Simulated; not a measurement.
# AlFH4SSi: single points with varied inputs, part 2 of 2

Gaussian basis; the settings change from run to run. The steps go on from the part before.

### 7 B3LYP5/def2-mTZVPP

This run has coordinates scaled by 1.12, density fitting with cc-pVTZ-jkfit.

File in.yaml:

```yaml
crystal:
  periodic: [false, false, false]
  atoms:
    - {symbol: F, position_ang: [1.311105, -2.091144, -0.945217]}
    - {symbol: Al, position_ang: [0.042554, -0.988650, -0.171755]}
    - {symbol: Si, position_ang: [0.492220, 1.696524, 0.026382]}
    - {symbol: S, position_ang: [-1.992628, -2.064294, 0.631175]}
    - {symbol: H, position_ang: [0.691057, 2.367941, -1.486764]}
    - {symbol: H, position_ang: [-0.791376, 2.450152, 0.775750]}
    - {symbol: H, position_ang: [1.872734, 1.993965, 0.912717]}
    - {symbol: H, position_ang: [-1.522402, -3.428447, 0.195215]}
basis:
  gaussian: {orbitals: def2-mTZVPP, fitting: {mean_field: cc-pVTZ-jkfit}}
hamiltonian: {xc: {name: B3LYP5}}
output: {forces: true}
```

Started as:

```console
$ dft run in.yaml --threads 2 --pin off --events-out ev --progress --plain --max-ram 4352MiB
```

Output:

```text
Functional definition: B3LYP5
  name "B3LYP5"
  cite "Stephens, Devlin, Chabalowski & Frisch, J. Phys. Chem. 98, 11623 (1994) doi:10.1021/j100096a001"
  cite "Becke, Phys. Rev. A 38, 3098 (1988) doi:10.1103/PhysRevA.38.3098"
  cite "Lee, Yang & Parr, Phys. Rev. B 37, 785 (1988) doi:10.1103/PhysRevB.37.785"
  cite "Vosko, Wilk & Nusair, Can. J. Phys. 58, 1200 (1980) doi:10.1139/p80-159"
  parameter a0 = 0.2
  parameter ax = 0.72
  parameter ac = 0.81
  exchange = (1 - a0 - ax)*slater_x + ax*b88_x + a0*exact_x
  correlation = (1 - ac)*vwn5_c + ac*lyp_c
562 factors; integrals over basis functions are off by at most 2.9e-1 eV
mean field evaluation 1: about -28087.3944 eV, gradient 4.5e1 eV
mean field evaluation 2: about -28071.3433 eV, gradient 1.1e2 eV
mean field evaluation 4: about -28090.8470 eV, gradient 6.2e0 eV
mean field evaluation 8: about -28090.9528 eV, gradient 5.8e-2 eV
mean field -28090.95284490 eV, -1032.3234763182 hartree, gradient 2.6e-5 eV, S^2 0.000000; 0 other end points of the search recorded, 0 dependent functions left out
the calculation of the forces begins
reference -28090.95313255 eV, -1032.3234868894 hartree; 28, 28 occupied and 92, 92 virtual orbitals, 562 factors
Total energy: -28090.95313255 eV, -1032.3234868894 hartree
Atom 0 at     1.311105    -2.091144    -0.945217 Å, force    -2.194946     1.884538     1.334625 eV/Å
Atom 1 at     0.042554    -0.988650    -0.171755 Å, force     0.721318    -1.289735    -0.542658 eV/Å
Atom 2 at     0.492220     1.696524     0.026382 Å, force     0.189975     0.914789     0.048996 eV/Å
Atom 3 at    -1.992628    -2.064294     0.631175 Å, force     2.503392    -1.549822    -1.433922 eV/Å
Atom 4 at     0.691057     2.367941    -1.486764 Å, force    -0.279421    -0.932599     2.043456 eV/Å
Atom 5 at    -0.791376     2.450152     0.775750 Å, force     1.731665    -1.050168    -1.016257 eV/Å
Atom 6 at     1.872734     1.993965     0.912717 Å, force    -1.874684    -0.428028    -1.195131 eV/Å
Atom 7 at    -1.522402    -3.428447     0.195215 Å, force    -0.797299     2.451025     0.760891 eV/Å
Dipole moment:    -0.051824     0.304169     0.071496 e Å
```

Run time: 0.75 s. Hardware: 2 threads of AMD EPYC 9R45, shared host.

Largest force 3.275 eV/Å, dipole 1.52 D.

### 8 PBE0-DH/def2-TZVPD

Options: a grid of angular degree 47, the search for lower states set to full.

File in.yaml:

```yaml
crystal:
  periodic: [false, false, false]
  atoms:
    - {symbol: F, position_ang: [1.170630, -1.867093, -0.843944]}
    - {symbol: Al, position_ang: [0.037994, -0.882723, -0.153352]}
    - {symbol: Si, position_ang: [0.439482, 1.514754, 0.023555]}
    - {symbol: S, position_ang: [-1.779132, -1.843119, 0.563549]}
    - {symbol: H, position_ang: [0.617015, 2.114233, -1.327468]}
    - {symbol: H, position_ang: [-0.706586, 2.187635, 0.692633]}
    - {symbol: H, position_ang: [1.672084, 1.780326, 0.814926]}
    - {symbol: H, position_ang: [-1.359288, -3.061114, 0.174299]}
basis:
  gaussian: {orbitals: def2-TZVPD, final_grid: {core_spheres: 20, valence_spheres: 16, degree: 47}}
hamiltonian: {xc: {name: PBE0-DH}}
scf: {lower_state_search: full}
output: {forces: true}
```

Launched as before.

Output:

```text
Functional definition: PBE0-DH
  name "PBE0-DH"
  cite "Brémond & Adamo, J. Chem. Phys. 135, 024106 (2011) doi:10.1063/1.3604569"
  cite "Perdew, Burke & Ernzerhof, Phys. Rev. Lett. 77, 3865 (1996) doi:10.1103/PhysRevLett.77.3865"
  parameter a = 1/2
  parameter c = 1/8
  exchange = (1 - a)*pbe_x + a*exact_x
  correlation = (1 - c)*pbe_c + c*(mp2_os + mp2_ss)
1373 factors; integrals over basis functions are off by at most 8.5e-4 eV
mean field evaluation 1: about -28077.5929 eV, gradient 3.7e1 eV
mean field evaluation 2: about -28077.7289 eV, gradient 3.7e1 eV
mean field evaluation 4: about -28080.0621 eV, gradient 2.9e0 eV
mean field evaluation 8: about -28080.0941 eV, gradient 2.1e-1 eV
mean field evaluation 16: about -28080.0943 eV, gradient 2.1e-4 eV
mean field -28080.09428417 eV, -1031.9244315716 hartree, gradient 5.4e-7 eV, S^2 0.000000; 0 other end points of the search recorded, 0 dependent functions left out
16 core orbitals not correlated: weight in the atoms' cores, before any rotation towards them, 1.000 or more for the frozen orbitals, at most 0.000 for the correlated occupied ones
reference -28080.09431687 eV, -1031.9244327733 hartree; 12, 12 occupied and 180, 180 virtual orbitals, 1373 factors
second order -20.67839800 eV of doubles, -0.00000000 eV of singles
the calculation of the forces begins
Total energy: -28082.67911662 eV, -1032.0194224121 hartree
Atom 0 at     1.170630    -1.867093    -0.843944 Å, force    -0.133407     0.110243     0.080159 eV/Å
Atom 1 at     0.037994    -0.882723    -0.153352 Å, force     0.066722    -0.118167    -0.049991 eV/Å
Atom 2 at     0.439482     1.514754     0.023555 Å, force     0.021922     0.091375     0.004647 eV/Å
Atom 3 at    -1.779132    -1.843119     0.563549 Å, force     0.112783    -0.097811    -0.069035 eV/Å
Atom 4 at     0.617015     2.114233    -1.327468 Å, force    -0.012777    -0.040889     0.083673 eV/Å
Atom 5 at    -0.706586     2.187635     0.692633 Å, force     0.070583    -0.042979    -0.041846 eV/Å
Atom 6 at     1.672084     1.780326     0.814926 Å, force    -0.078380    -0.020367    -0.048888 eV/Å
Atom 7 at    -1.359288    -3.061114     0.174299 Å, force    -0.047447     0.118596     0.041282 eV/Å
Dipole moment:    -0.032939     0.125111     0.034934 e Å
```

Run time: 12 s. Hardware: 2 threads of AMD EPYC 9R45, shared host; peak memory 0.7 GiB.

Largest force 0.191 eV/Å, dipole 0.64 D.

### 9 PBEsol/aug-pcseg-2

in.yaml: that of step 8 with these lines changed.

```diff
@@ -12,5 +12,4 @@
 basis:
-  gaussian: {orbitals: def2-TZVPD, final_grid: {core_spheres: 20, valence_spheres: 16, degree: 47}}
-hamiltonian: {xc: {name: PBE0-DH}}
-scf: {lower_state_search: full}
+  gaussian: {orbitals: aug-pcseg-2}
+hamiltonian: {xc: {name: PBEsol}}
 output: {forces: true}
```

Launched as before.

Output:

```text
Functional definition: PBEsol
  name "PBEsol"
  cite "Perdew et al., Phys. Rev. Lett. 100, 136406 (2008) doi:10.1103/PhysRevLett.100.136406"
  cite "Perdew, Burke & Ernzerhof, Phys. Rev. Lett. 77, 3865 (1996) doi:10.1103/PhysRevLett.77.3865"
  parent pbesol
  exchange = pbesol_x
  correlation = pbesol_c
1415 factors; their error is unknown
mean field evaluation 1: about -28024.8684 eV, gradient 4.7e1 eV
mean field evaluation 2: about -28011.0463 eV, gradient 1.1e2 eV
mean field evaluation 4: about -28029.1856 eV, gradient 5.0e0 eV
mean field evaluation 8: about -28029.2460 eV, gradient 1.4e-1 eV
mean field evaluation 16: about -28029.2157 eV, gradient 1.5e-4 eV
mean field -28029.21571221 eV, -1030.0546785388 hartree, gradient 2.0e-5 eV, S^2 0.000000; 0 other end points of the search recorded, 0 dependent functions left out
the calculation of the forces begins
reference -28029.21578953 eV, -1030.0546813804 hartree; 28, 28 occupied and 260, 260 virtual orbitals, 1415 factors
Total energy: -28029.21578953 eV, -1030.0546813804 hartree
Atom 0 at     1.170630    -1.867093    -0.843944 Å, force     0.191980    -0.158411    -0.116079 eV/Å
Atom 1 at     0.037994    -0.882723    -0.153352 Å, force    -0.113623     0.196670     0.084313 eV/Å
Atom 2 at     0.439482     1.514754     0.023555 Å, force    -0.035606    -0.198005    -0.012019 eV/Å
Atom 3 at    -1.779132    -1.843119     0.563549 Å, force    -0.198498     0.265272     0.135707 eV/Å
Atom 4 at     0.617015     2.114233    -1.327468 Å, force     0.024625     0.073439    -0.175815 eV/Å
Atom 5 at    -0.706586     2.187635     0.692633 Å, force    -0.148839     0.086123     0.086228 eV/Å
Atom 6 at     1.672084     1.780326     0.814926 Å, force     0.160375     0.030294     0.100317 eV/Å
Atom 7 at    -1.359288    -3.061114     0.174299 Å, force     0.119587    -0.295382    -0.102652 eV/Å
Dipole moment:    -0.041107     0.119486     0.037894 e Å
```

It took 3 s on 2 threads of AMD EPYC 9R45, shared host; peak memory 0.44 GiB.

Largest force 0.358 eV/Å, dipole 0.63 D.

### 10 HSE06/cc-pVTZ

This run has charge +1, multiplicity 2, high accuracy.

in.yaml: that of step 9 with these lines changed.

```diff
@@ -12,4 +12,6 @@
 basis:
-  gaussian: {orbitals: aug-pcseg-2}
-hamiltonian: {xc: {name: PBEsol}}
-output: {forces: true}
+  gaussian: {orbitals: cc-pVTZ}
+total_charge: 1
+magnetization: {spin_polarized: true, initial_magnetization: 1}
+hamiltonian: {xc: {name: HSE06}}
+accuracy: high
```

Launched as before.

Output:

```text
Functional definition: HSE06
  name "HSE06"
  cite "Heyd, Scuseria & Ernzerhof, J. Chem. Phys. 118, 8207 (2003) doi:10.1063/1.1564060"
  cite "Krukau, Vydrov, Izmaylov & Scuseria, J. Chem. Phys. 125, 224106 (2006) doi:10.1063/1.2404663"
  cite "Heyd & Scuseria, J. Chem. Phys. 120, 7274 (2004) doi:10.1063/1.1668634"
  cite "Ernzerhof & Perdew, J. Chem. Phys. 109, 3313 (1998) doi:10.1063/1.476928"
  cite "Perdew, Burke & Ernzerhof, Phys. Rev. Lett. 77, 3865 (1996) doi:10.1103/PhysRevLett.77.3865"
  parent pbe
  parameter a = 0.25
  parameter omega = 0.11/bohr
  # The whole range is PBE's own exchange, as in plane waves. The composition of these papers is wPBEh.
  exchange = pbe_x - a*pbe_x_sr(omega) + a*exact_x_sr(omega)
  correlation = pbe_c
3246 factors; integrals over basis functions are off by at most 1.3e-8 eV
116 factors; integrals over basis functions are off by at most 1.4e-9 eV
mean field evaluation 1: about -28065.5844 eV, gradient 5.1e1 eV
mean field evaluation 2: about -27976.1076 eV, gradient 1.5e2 eV
mean field evaluation 4: about -28069.5061 eV, gradient 2.4e1 eV
mean field evaluation 8: about -28073.6945 eV, gradient 1.0e0 eV
mean field evaluation 16: about -28073.7856 eV, gradient 7.4e-2 eV
mean field evaluation 32: about -28073.7857 eV, gradient 5.4e-7 eV
mean field -28073.78570304 eV, -1031.6925954914 hartree, gradient 8.4e-8 eV, S^2 0.761020; 3 other end points of the search recorded, 0 dependent functions left out
reference -28073.78570759 eV, -1031.6925956587 hartree; 28, 27 occupied and 160, 161 virtual orbitals, 3246 factors
Total energy: -28073.78570759 eV, -1031.6925956587 hartree
```

Run time: 19 s. Hardware: 2 threads of AMD EPYC 9R45, shared host; peak memory 1.2 GiB.

⟨S²⟩ 0.761.

### 11 The runs in one table

```tsv
level	charge	multiplicity	geometry	functions	energy (eV)	time
r2SCAN0/6-31G*	0	1	scaled	80	-28087.505	1.8 s
CCSDT/STO-3G	0	1	relaxed	36	-27712.096	3.3 s
B3LYP/pcseg-2	-1	2	shaken	188	-28099.710	20 s
CCSD/def2-SVPD	0	1	shaken	130	-28035.728	11 s
PBEsol/def2-mTZVP	0	1	relaxed	97	-28027.747	0.55 s
B3LYP5/def2-mTZVPP	0	1	scaled	120	-28090.953	0.75 s
PBE0-DH/def2-TZVPD	0	1	relaxed	208	-28082.679	12 s
PBEsol/aug-pcseg-2	0	1	relaxed	288	-28029.216	3 s
HSE06/cc-pVTZ	1	2	relaxed	188	-28073.786	19 s
```

### 12 What came out

What follows sums up all 2 parts.

| quantity | value |
| --- | --- |
| runs | 9 |
| quickest | PBEsol/def2-mTZVP, 0.55 s |
| slowest | B3LYP/pcseg-2, 20 s |
| spread of total energies, same state and geometry | 370.6 eV |
| dipole, same state and geometry | 0.39 to 0.64 D |

What this shows: B3LYP/pcseg-2 took 35 times as long as PBEsol/def2-mTZVP. The jobs differ in tasks and options as well as level. Total energies at one charge and spin differ by 371 eV between levels, so only differences within one level mean anything. At the PBE0-D4/def2-TZVP geometry and in the same state, runs without warnings or point charges leave forces up to 0.58 eV/Å (PBEsol/def2-mTZVP), against 3.9 eV/Å where the atoms were moved. At that geometry and state the dipole changes by 65 % between the lowest and highest value.
